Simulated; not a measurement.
# Yb2P6Os: properties of a relaxed candidate, part 2 of 3

Aim: for this structure of Yb2P6Os, compute bands, density of states and charges, tighten the relaxation, compute its phonons and see how the gap depends on the functional.

DFT PBE, scalar-relativistic, plane waves, PAW. Earlier steps stand in the parts before.

### 4 A stricter relaxation, on the response runs' mesh and smearing

File input.yaml:

```yaml
crystal:
  lattice:
    - [0.0, 4.2974834804, 4.2974834804]
    - [4.2974834804, 0.0, 4.2974834804]
    - [4.2974834804, 4.2974834804, 0.0]
  atoms:
    - { symbol: Yb, position: [0.25, 0.25, 0.25] }
    - { symbol: Yb, position: [0.75, 0.75, 0.75] }
    - { symbol: P, position: [0.7226664751, 0.2773335249, 0.7226664751] }
    - { symbol: P, position: [0.2773335249, 0.2773335249, 0.7226664751] }
    - { symbol: P, position: [0.7226664751, 0.7226664751, 0.2773335249] }
    - { symbol: P, position: [0.2773335249, 0.7226664751, 0.2773335249] }
    - { symbol: P, position: [0.2773335249, 0.7226664751, 0.7226664751] }
    - { symbol: P, position: [0.7226664751, 0.2773335249, 0.2773335249] }
    - { symbol: Os, position: [0.0, 0.0, 0.0] }
basis:
  ecutwfc: 420
kpoints:
  mp_grid: { grid: [8, 8, 8] }
hamiltonian:
  xc: pbe
scf:
  occupations: { method: fermi_dirac, width: 0.15 }
output:
  forces: true
  stress: true
  eigenvalues: true
relax:
  adjacent_minimum: "off"
  f_tol: 0.001
  max_steps: 60
  cell: { stress_tol: 0.01 }
```

On the command line:

```bash
$ dft run input.yaml --threads 1 --pin off --max-ram 2048MiB --backend cpu --events-out ev --progress --plain --runs-dir out
```

Log:

```text
Warning: RAYON_NUM_THREADS=1 ignored (pool sized by the plan → 1); use --threads N
band count auto-derived: 58 (N_el = 94.0; filled up to band 47; 57 by the electrons, moments and atoms)
Engine: dft, aarch64-unknown-linux-gnu
Pseudopotentials: kind: paw
Pseudopotential: Yb, paw, valence charge 24, recommended cutoff 420 eV (normal), Yb.paw
Pseudopotential: P, paw, valence charge 5, recommended cutoff 420 eV (normal), P.paw
Pseudopotential: Os, paw, valence charge 16, recommended cutoff 420 eV (normal), Os.paw
Functional definition: PBE
  parameter kappa = 0.804
  parameter beta = 0.06672455060314922
  exchange = pbe_x(kappa = kappa, mu = beta*pi^2/3)
  correlation = pbe_c(beta = beta)
Crystal: 9 atoms, lattice volume = 158.735 Å³
Basis set: ecut = 420 eV, 3119 PW (Γ), exchange–correlation on 90×90×90 points (8 copies of the dense FFT grid, shifted against one another)
Bands: 58, of which v1, the nominal top of the filled ones, is band 47 counted from 1 (46 counted from 0)
Symmetry: 48 space group operations
Space group: Fm-3m (ITA 225), of the structure as read, at distance tolerance 5.4e-5 Å
k-points: 29 of 512
Non-local potential: Yb, projectors of the file, l = 0: 3, l = 1: 2, l = 2: 2, l = 3: 3
Non-local potential: P, projectors of the file, l = 0: 2, l = 1: 2, l = 2: 2
Non-local potential: Os, projectors of the file, l = 0: 3, l = 1: 2, l = 2: 2, l = 3: 1
PAW form: soft (Blöchl's): semilocal exchange-correlation on the pseudo side does not see the compensation charge
PAW one-centre angular grid: Yb, 590 points (default); XC on 64 Gauss nodes
PAW one-centre angular grid: P, 110 points (default); XC on 64 Gauss nodes
PAW one-centre angular grid: Os, 590 points (default); XC on 64 Gauss nodes
Initial density: superposition of atomic densities (neutral atoms: chi_scale 0, normalization atom), corrected by the library's trained network
Initial wavefunctions: pseudopotential atomic-orbital guess
Functional: x = pbe(κ = 0.804, μ = 0.2195149727645171), c = pbe(β = 0.06672455060314922)
SCF iter   1: F=—  HF=-43510.965928 eV  |F-HF|=—  |Δ(HF+E_count)|=         —  Δρ=1.82e-2  dr2=5.58e-1  ethr=1.77e-3  ⟨swp⟩=7.3  Hψ=7269  notcnv=0
preconditioner: auto → Kerker (q_TF=auto, 2.500 Å⁻¹)  [metal: Δε(μ)=0.019 eV  Ē_g=8.649 eV  σ=0.150 eV  W_gap=0.03  n_scr=50 (ndim 8)  ℏωp=26.7 eV  f_vac=0.000  D(μ)=8.58/eV (n_scr^D=64)]
SCF iter   2: F=—  HF=-43510.944582 eV  |F-HF|=—  |Δ(HF+E_count)|=   2.13e-2  Δρ=9.24e-3  dr2=1.52e-1  ethr=5.94e-4  ⟨swp⟩=1.1  Hψ=1956  notcnv=0
SCF iter   3: F=—  HF=-43510.934482 eV  |F-HF|=—  |Δ(HF+E_count)|=   1.01e-2  Δρ=2.08e-3  dr2=9.72e-3  ethr=1.62e-4  ⟨swp⟩=1.3  Hψ=1787  notcnv=0
SCF iter   4: F=—  HF=-43510.934818 eV  |F-HF|=—  |Δ(HF+E_count)|=   3.36e-4  Δρ=3.60e-4  dr2=3.57e-4  ethr=1.03e-5  ⟨swp⟩=2.7  Hψ=2852  notcnv=0
SCF iter   5: F=—  HF=-43510.934825 eV  |F-HF|=—  |Δ(HF+E_count)|=   6.61e-6  Δρ=2.14e-4  dr2=9.29e-5  ethr=3.80e-7  ⟨swp⟩=2.1  Hψ=2960  notcnv=0
SCF iter   6: F=—  HF=-43510.934930 eV  |F-HF|=—  |Δ(HF+E_count)|=   1.04e-4  Δρ=2.89e-5  dr2=1.34e-6  ethr=9.88e-8  ⟨swp⟩=2.4  Hψ=2738  notcnv=0
SCF iter   7: F=—  HF=-43510.934929 eV  |F-HF|=—  |Δ(HF+E_count)|=   4.34e-7  Δρ=1.88e-5  dr2=5.81e-7  ethr=1.42e-9  ⟨swp⟩=2.3  Hψ=3146  notcnv=0
SCF iter   8: F=-43510.934929 eV  HF=-43510.934929 eV  |F-HF|=1.06e-8  |Δ(HF+E_count)|=   1.94e-8  Δρ=3.85e-6  dr2=2.56e-8  ethr=1.06e-10  ⟨swp⟩=6.2  Hψ=8632  notcnv=0
SCF 1 converged in 8 iterations: F = -43510.934929 eV  dr2 = 2.56e-8
relax step   1: F+E_penalty+E_count = -43510.93492910 eV  Δ(F+E_penalty+E_count) = +0.000e0 eV  max|allowed force component| = 1.276e-2 eV/Å  Δτ_max = 0.0000 Å  P = +0.422 GPa  Ω = 158.735 Å³  (8 SCF iters, dr2 threshold 1.00e-7 eV, accepted)
Crystal: 9 atoms, lattice volume = 159.535 Å³
Initial density: handed on by an earlier stage of this run
Initial wavefunctions: those handed on with the density
iter 1 solved again at ethr=1.40e-6 eV; its pass at ethr=3.10e-3 eV (dr2=1.32e-3 eV) is discarded
SCF iter   1: F=—  HF=-43510.935614 eV  |F-HF|=—  |Δ(HF+E_count)|=         —  Δρ=9.42e-4  dr2=1.26e-3  ethr=1.40e-6  ⟨swp⟩=2.6  Hψ=7489  notcnv=0
preconditioner: auto → Kerker (q_TF=auto, 2.498 Å⁻¹)  [metal: Δε(μ)=0.005 eV  Ē_g=8.693 eV  σ=0.150 eV  W_gap=0.01  n_scr=50 (ndim 8)  ℏωp=26.6 eV  f_vac=0.000  D(μ)=7.26/eV (n_scr^D=58)]
SCF iter   2: F=—  HF=-43510.935550 eV  |F-HF|=—  |Δ(HF+E_count)|=   6.36e-5  Δρ=4.22e-4  dr2=2.53e-4  ethr=1.34e-6  ⟨swp⟩=1.0  Hψ=1682  notcnv=0
SCF iter   3: F=—  HF=-43510.935627 eV  |F-HF|=—  |Δ(HF+E_count)|=   7.74e-5  Δρ=5.28e-5  dr2=5.81e-6  ethr=2.69e-7  ⟨swp⟩=1.0  Hψ=1682  notcnv=0
SCF iter   4: F=—  HF=-43510.935628 eV  |F-HF|=—  |Δ(HF+E_count)|=   6.43e-7  Δρ=1.85e-5  dr2=3.19e-7  ethr=6.18e-9  ⟨swp⟩=2.0  Hψ=3029  notcnv=0
iter 5 did not close the SCF: its close was put off for the readings that it lacked (scf_convergence_deferred on its scf_iter line)
SCF iter   5: F=-43510.935628 eV  HF=-43510.935628 eV  |F-HF|=2.90e-8  |Δ(HF+E_count)|=   1.21e-7  Δρ=5.32e-6  dr2=6.42e-8  ethr=3.39e-10  ⟨swp⟩=2.0  Hψ=3008  notcnv=0
SCF iter   6: F=-43510.935628 eV  HF=-43510.935628 eV  |F-HF|=4.34e-9  |Δ(HF+E_count)|=   6.26e-9  Δρ=1.70e-6  dr2=5.13e-9  ethr=6.83e-11  ⟨swp⟩=4.2  Hψ=7221  notcnv=0
SCF 2 converged in 6 iterations: F = -43510.935628 eV  dr2 = 5.13e-9
relax step   2: F+E_penalty+E_count = -43510.93562807 eV  Δ(F+E_penalty+E_count) = -6.990e-4 eV  max|allowed force component| = 1.926e-2 eV/Å  Δτ_max = 0.0000 Å  P = -0.065 GPa  Ω = 159.535 Å³  energy of the carried Pulay correction = -1.871e-4 eV  (6 SCF iters, dr2 threshold 4.45e-7 eV, accepted)
Crystal: 9 atoms, lattice volume = 159.478 Å³
iter 1 solved again at ethr=3.82e-8 eV; its pass at ethr=3.10e-3 eV (dr2=3.59e-5 eV) is discarded
SCF iter   1: F=—  HF=-43510.935605 eV  |F-HF|=—  |Δ(HF+E_count)|=         —  Δρ=1.43e-4  dr2=3.48e-5  ethr=3.82e-8  ⟨swp⟩=2.7  Hψ=6754  notcnv=0
preconditioner: auto → Kerker (q_TF=auto, 2.498 Å⁻¹)  [metal: Δε(μ)=0.005 eV  Ē_g=8.690 eV  σ=0.150 eV  W_gap=0.01  n_scr=50 (ndim 8)  ℏωp=26.6 eV  f_vac=0.000  D(μ)=7.32/eV (n_scr^D=58)]
SCF iter   2: F=—  HF=-43510.935612 eV  |F-HF|=—  |Δ(HF+E_count)|=   7.37e-6  Δρ=6.78e-5  dr2=8.63e-6  ethr=3.70e-8  ⟨swp⟩=1.0  Hψ=1682  notcnv=0
SCF iter   3: F=—  HF=-43510.935710 eV  |F-HF|=—  |Δ(HF+E_count)|=   9.75e-5  Δρ=8.28e-6  dr2=2.48e-7  ethr=9.19e-9  ⟨swp⟩=1.0  Hψ=1683  notcnv=0
iter 4 did not close the SCF: its close was put off for the readings that it lacked (scf_convergence_deferred on its scf_iter line)
SCF iter   4: F=-43510.935710 eV  HF=-43510.935710 eV  |F-HF|=8.35e-9  |Δ(HF+E_count)|=   5.46e-8  Δρ=3.51e-6  dr2=1.60e-8  ethr=2.64e-10  ⟨swp⟩=2.0  Hψ=3061  notcnv=0
iter 5 did not close the SCF: its close was put off for the readings that it lacked (scf_convergence_deferred on its scf_iter line)
SCF iter   5: F=-43510.935710 eV  HF=-43510.935710 eV  |F-HF|=7.75e-9  |Δ(HF+E_count)|=  4.58e-10  Δρ=1.02e-6  dr2=5.89e-9  ethr=1.71e-11  ⟨swp⟩=2.0  Hψ=3078  notcnv=0
SCF iter   6: F=-43510.935710 eV  HF=-43510.935710 eV  |F-HF|=1.50e-9  |Δ(HF+E_count)|=   1.04e-9  Δρ=5.94e-7  dr2=1.50e-9  ethr=6.27e-12  ⟨swp⟩=3.7  Hψ=6881  notcnv=0
SCF 3 converged in 6 iterations: F = -43510.935710 eV  dr2 = 1.50e-9
relax step   3: F+E_penalty+E_count = -43510.93570995 eV  Δ(F+E_penalty+E_count) = -8.188e-5 eV  max|allowed force component| = 4.862e-3 eV/Å  Δτ_max = 0.0008 Å  P = -0.000 GPa  Ω = 159.478 Å³  energy of the carried Pulay correction = -1.737e-4 eV  (6 SCF iters, dr2 threshold 2.32e-8 eV, accepted)
Crystal: 9 atoms, lattice volume = 159.498 Å³
iter 1 solved again at ethr=1.15e-9 eV; its pass at ethr=3.10e-3 eV (dr2=1.08e-6 eV) is discarded
SCF iter   1: F=—  HF=-43510.935710 eV  |F-HF|=—  |Δ(HF+E_count)|=         —  Δρ=2.12e-5  dr2=1.11e-6  ethr=1.15e-9  ⟨swp⟩=3.2  Hψ=7796  notcnv=0
preconditioner: auto → Kerker (q_TF=auto, 2.498 Å⁻¹)  [metal: Δε(μ)=0.004 eV  Ē_g=8.690 eV  σ=0.150 eV  W_gap=0.01  n_scr=50 (ndim 8)  ℏωp=26.6 eV  f_vac=0.000  D(μ)=7.31/eV (n_scr^D=58)]
SCF iter   2: F=—  HF=-43510.935711 eV  |F-HF|=—  |Δ(HF+E_count)|=   1.09e-6  Δρ=1.28e-5  dr2=4.09e-7  ethr=1.15e-9  ⟨swp⟩=1.3  Hψ=1690  notcnv=0
SCF iter   3: F=—  HF=-43510.935711 eV  |F-HF|=—  |Δ(HF+E_count)|=   2.92e-8  Δρ=1.17e-6  dr2=3.48e-9  ethr=4.35e-10  ⟨swp⟩=2.0  Hψ=2327  notcnv=0
iter 4 did not close the SCF: its close was put off for the readings that it lacked (scf_convergence_deferred on its scf_iter line)
SCF iter   4: F=-43510.935711 eV  HF=-43510.935711 eV  |F-HF|=3.49e-10  |Δ(HF+E_count)|=  1.24e-10  Δρ=5.75e-7  dr2=6.38e-10  ethr=3.71e-12  ⟨swp⟩=2.2  Hψ=3021  notcnv=0
iter 5 did not close the SCF: its close was put off for the readings that it lacked (scf_convergence_deferred on its scf_iter line)
SCF iter   5: F=-43510.935711 eV  HF=-43510.935711 eV  |F-HF|=6.55e-11  |Δ(HF+E_count)|=  5.09e-11  Δρ=1.29e-7  dr2=4.77e-11  ethr=1.00e-12  ⟨swp⟩=2.3  Hψ=2705  notcnv=0
SCF iter   6: F=-43510.935711 eV  HF=-43510.935711 eV  |F-HF|=1.46e-11  |Δ(HF+E_count)|=  2.18e-11  Δρ=4.23e-8  dr2=3.06e-12  ethr=1.00e-12  ⟨swp⟩=3.9  Hψ=6623  notcnv=0
SCF 4 converged in 6 iterations: F = -43510.935711 eV  dr2 = 3.06e-12
relax step   4: F+E_penalty+E_count = -43510.93571059 eV  Δ(F+E_penalty+E_count) = -6.348e-7 eV  max|allowed force component| = 7.122e-5 eV/Å  Δτ_max = 0.0004 Å  P = +0.001 GPa  Ω = 159.498 Å³  energy of the carried Pulay correction = -1.785e-4 eV  (6 SCF iters, dr2 threshold 1.48e-9 eV, accepted)
Initial wavefunctions: pseudopotential atomic-orbital guess (no wavefunctions were taken with the density)
iter 1 solved again at ethr=4.01e-7 eV; its pass at ethr=3.10e-3 eV (dr2=3.77e-4 eV) is discarded
SCF iter   1: F=—  HF=-43510.935789 eV  |F-HF|=—  |Δ(HF+E_count)|=         —  Δρ=4.05e-5  dr2=6.81e-8  ethr=4.01e-7  ⟨swp⟩=3.6  Hψ=12180  notcnv=0
eigensolver tolerance schedule: the retry pair's looser diagonalisation over-reported the residual by 5537.55 of it (diagonalisation noise at 2.53 of the residual, at the tolerance the schedule requests for it); recorded, not acted on — ethr = c·dr2/N_el stays at c = 1.0e-1
SCF iter   2: F=—  HF=-43510.935902 eV  |F-HF|=—  |Δ(HF+E_count)|=   1.14e-4  Δρ=2.06e-5  dr2=2.01e-8  ethr=7.24e-11  ⟨swp⟩=3.9  Hψ=4934  notcnv=0
SCF iter   3: F=—  HF=-43510.935906 eV  |F-HF|=—  |Δ(HF+E_count)|=   3.54e-6  Δρ=1.28e-6  dr2=3.21e-9  ethr=2.14e-11  ⟨swp⟩=2.6  Hψ=3317  notcnv=0
SCF iter   4: F=—  HF=-43510.935906 eV  |F-HF|=—  |Δ(HF+E_count)|=  4.80e-10  Δρ=6.17e-7  dr2=2.72e-10  ethr=3.42e-12  ⟨swp⟩=1.1  Hψ=1687  notcnv=0
SCF iter   5: F=—  HF=-43510.935906 eV  |F-HF|=—  |Δ(HF+E_count)|=   1.92e-9  Δρ=2.11e-7  dr2=1.35e-11  ethr=1.00e-12  ⟨swp⟩=2.3  Hψ=2925  notcnv=0
SCF iter   6: F=-43510.935906 eV  HF=-43510.935906 eV  |F-HF|=0.00e0  |Δ(HF+E_count)|=  3.06e-10  Δρ=2.68e-8  dr2=7.16e-13  ethr=1.00e-12  ⟨swp⟩=8.7  Hψ=9529  notcnv=0
SCF 5 converged in 6 iterations: F = -43510.935906 eV  dr2 = 7.16e-13
relax step   5: F+E_penalty+E_count = -43510.93590590 eV  Δ(F+E_penalty+E_count) = -1.953e-4 eV  max|allowed force component| = 7.305e-5 eV/Å  Δτ_max = 0.0000 Å  P = +0.002 GPa  Ω = 159.498 Å³  stress off target by 2.33e-3 GPa  SCF on the basis re-selected at this cell (its energy is not comparable with the rows above)  (6 SCF iters)
basis re-selected at this cell: Δ(F+E_penalty+E_count) = -1.953e-4 eV, ΔP = +0.001 GPa vs the last step (what re-selecting the basis moved, of the pressure what is left beyond the Pulay correction that the steps carried, after the strain that the cell walked since its last selection, with what the two solves' SCF thresholds leave and, on support functions, any second-order correction that the steps lacked; it is no measure of the basis error at this ecutwfc). This SCF's stress stands 2.33e-3 GPa from its target on what of the cell is left free (relax.cell.stress_tol is 1.00e-2 GPa) and its largest allowed force component is 7.30e-5 eV/Å (relax.f_tol is 1.00e-3 eV/Å): within both
SCF converged after 6 iterations
Free energy (F): -43510.935906 eV
Harris-Foulkes:  -43510.935906 eV  (|F-HF|=0.00e0)
Internal energy: -43510.335489 eV  (E = F + TS)
E sigma→0 (E₀):  -43510.635698 eV
Entropy (-TS):   -0.600417 eV (-66.713 meV/atom)
Fermi energy:    13.203600 eV
--- Per-component energies (eV) ---
  E_band       = 37.272869
  E_kinetic    = 1700.844861
  E_local      = -14573.236791  (includes V_loc(G=0)·N_el)
  E_nonlocal   = 1284.228478
  E_hartree    = 6345.350458
  E_xc         = -967.204140
  E_vxc        = -1062.385165  (∫ρ·V_xc dr)
  E_paw        = -27124.927277  (= ΣΔE_a)
  E_vpaw       = -2.879392  (= ΣTr[D̂ρ^β])
  E_aug_tail   = -0.000026  (compensation charges beyond the density's cutoff)
  E_ewald      = -10175.391052
  E_smearing   = -0.600417  (= −TS)
  E_closure    = 0.000000  (closes the sum)
  Σ components = -43510.935906   (vs F -43510.935906, Δ=0.00e0)
--- Forces (eV/Å), atoms counted from 1 ---
  atom   1  Yb    -0.00000000    -0.00000000     0.00000000
  atom   2  Yb    -0.00000000    -0.00000000    -0.00000000
  atom   3  P     -0.00000000     0.00007305    -0.00000000
  atom   4  P     -0.00000000    -0.00000000    -0.00007305
  atom   5  P      0.00000000     0.00000000     0.00007305
  atom   6  P      0.00000000    -0.00007305     0.00000000
  atom   7  P      0.00007305    -0.00000000    -0.00000000
  atom   8  P     -0.00007305     0.00000000     0.00000000
  atom   9  Os    -0.00000000     0.00000000    -0.00000000
  max |Σ_I F_I| component: 2.98e-17 eV/Å
--- Stress (GPa, compression-positive) ---
        0.002326      -0.000000       0.000000
       -0.000000       0.002326      -0.000000
        0.000000      -0.000000       0.002326
  P = ⅓ Tr σ = 0.0023 GPa (0.023 kbar)
--- Band table (eV; the first three rows and the last of 29) ---
  k-point 0: bands = ["-73.1111", "-38.5855", "-38.5835", "-32.6222", "-32.6222", "-32.6222", "-10.9438", "-10.9438", "-10.9438", "-10.9042", "-10.9042", "-10.9042", "-1.0050", "2.5263", "2.5263", "2.5263", "3.6440", "3.6440", "5.2792", "7.4576", "7.4576", "7.4576", "8.3817", "8.3817", "8.3817", "10.5479", "10.5479", "11.4810", "11.4810", "11.4810", "11.9514", "11.9514", "11.9514", "12.3630", "12.3630", "12.3630", "12.3990", "12.4101", "12.4161", "12.4161", "12.4161", "12.4652", "12.4652", "12.4652", "13.2733", "13.2733", "13.2733", "13.5744", "13.7400", "15.1987", "15.1987", "15.1987", "15.3885", "15.3885", "16.0018", "16.0018", "16.0018", "16.3526"]
  k-point 1: bands = ["-73.1111", "-38.5854", "-38.5836", "-32.6222", "-32.6222", "-32.6222", "-10.9431", "-10.9425", "-10.9425", "-10.9068", "-10.9059", "-10.9059", "-0.9240", "2.2790", "2.5066", "2.5066", "3.6861", "3.6861", "5.5748", "7.4476", "7.5324", "7.5324", "8.1608", "8.3093", "8.3093", "10.7223", "10.7223", "11.0603", "11.0603", "11.4087", "11.9791", "12.1183", "12.1183", "12.3572", "12.3636", "12.3636", "12.4054", "12.4130", "12.4150", "12.4150", "12.4189", "12.4650", "12.4694", "12.4694", "13.1636", "13.1636", "13.3104", "13.9031", "14.0145", "14.8103", "15.0573", "15.0573", "15.4874", "15.4874", "15.8108", "15.8499", "15.8499", "16.4329"]
  k-point 2: bands = ["-73.1111", "-38.5852", "-38.5838", "-32.6222", "-32.6222", "-32.6222", "-10.9407", "-10.9386", "-10.9386", "-10.9135", "-10.9106", "-10.9106", "-0.6957", "1.7553", "2.4642", "2.4642", "3.7830", "3.7830", "6.1243", "7.6003", "7.6864", "7.7533", "7.7533", "8.1716", "8.1716", "10.2901", "10.2901", "11.1135", "11.1586", "11.1586", "12.0503", "12.2687", "12.2687", "12.3390", "12.3648", "12.3648", "12.4106", "12.4145", "12.4155", "12.4155", "12.4281", "12.4646", "12.4802", "12.4802", "13.0490", "13.0490", "13.4253", "14.0182", "14.6011", "14.6428", "14.6428", "14.7957", "15.0476", "15.0476", "15.3638", "16.1347", "16.1347", "16.7323"]
  k-point 28: bands = ["-73.1111", "-38.5845", "-38.5845", "-32.6222", "-32.6222", "-32.6222", "-10.9622", "-10.9607", "-10.9265", "-10.9265", "-10.8953", "-10.8948", "-0.0462", "1.5481", "2.0956", "2.0956", "3.0277", "3.9525", "7.1535", "7.6037", "7.6037", "7.7059", "8.8862", "8.8862", "9.1121", "9.5683", "10.7193", "10.7193", "10.8904", "10.9514", "11.0742", "11.0742", "12.3188", "12.3438", "12.3996", "12.3996", "12.4035", "12.4059", "12.4169", "12.4394", "12.4560", "12.4560", "12.4651", "12.4726", "12.4726", "12.4979", "12.7992", "12.9577", "13.3610", "13.3610", "14.4880", "14.4880", "14.8076", "15.2216", "16.6606", "16.9612", "17.3753", "17.3753"]
--- Relaxed structure (4 steps of the walk, 4 accepted, 1 SCFs on fresh bases) ---
  F+E_penalty+E_count = -43510.93590590 eV   max|allowed force component| = 7.305e-5 eV/Å   (the final SCF, on the basis selected at the relaxed cell)
  cell:  # Å, volume = 159.4980 Å³
    - [5.159064183306785e-34, 4.304358214440885, 4.304358214440885]
    - [4.304358214440885, 2.229225264391822e-34, 4.304358214440885]
    - [4.304358214440885, 4.304358214440885, -2.2929174148030154e-34]
  atoms:
    - { symbol: Yb, position: [0.25, 0.25, 0.25] }
    - { symbol: Yb, position: [0.75, 0.75, 0.75] }
    - { symbol: P, position: [0.722800307107449, 0.277199692892551, 0.7228003071074491] }
    - { symbol: P, position: [0.27719969289255086, 0.27719969289255086, 0.7228003071074491] }
    - { symbol: P, position: [0.722800307107449, 0.722800307107449, 0.277199692892551] }
    - { symbol: P, position: [0.27719969289255086, 0.7228003071074491, 0.27719969289255086] }
    - { symbol: P, position: [0.277199692892551, 0.722800307107449, 0.7228003071074491] }
    - { symbol: P, position: [0.7228003071074491, 0.27719969289255086, 0.27719969289255086] }
    - { symbol: Os, position: [1.679180424929841e-20, -9.816662868924655e-21, -2.786771556208981e-21] }
```

Run time: 95 s. Hardware: 1 thread of Arm Neoverse V1, shared host; peak memory 0.56 GiB.

The steps of the relaxation:

```
step  E - E(step 1) (eV/cell)  largest force component (eV/Å)  pressure (GPa)  volume (Å³)
   1                   0.0000                          0.0128            0.42       158.73
   2                  -0.0007                          0.0193           -0.06       159.53
   3                  -0.0008                          0.0049            0.00       159.48
   4                  -0.0008                          0.0001            0.00       159.50
   5                  -0.0010                          0.0001            0.00       159.50
```

Step 1 is the start. Step 5 repeats the geometry before it on a plane-wave basis chosen anew for that cell, so its energy need not be comparable with the rows above.

Lengths and angles in the start's conventional setting:

|  | before | after | change |
| --- | --- | --- | --- |
| a (Å) | 8.595 | 8.609 | +0.2 % |
| b (Å) | 8.595 | 8.609 | +0.2 % |
| c (Å) | 8.595 | 8.609 | +0.2 % |
| volume (Å³/atom) | 17.64 | 17.72 | +0.5 % |
| shortest distance (Å) | 2.384 | 2.386 | +0.1 % |
| space group (0.01 Å) | Fm-3m | Fm-3m | same |

The run keeps the 48 symmetry operations of the start, so it could not have lowered the symmetry.

(Part 2 of 3 ends here.)
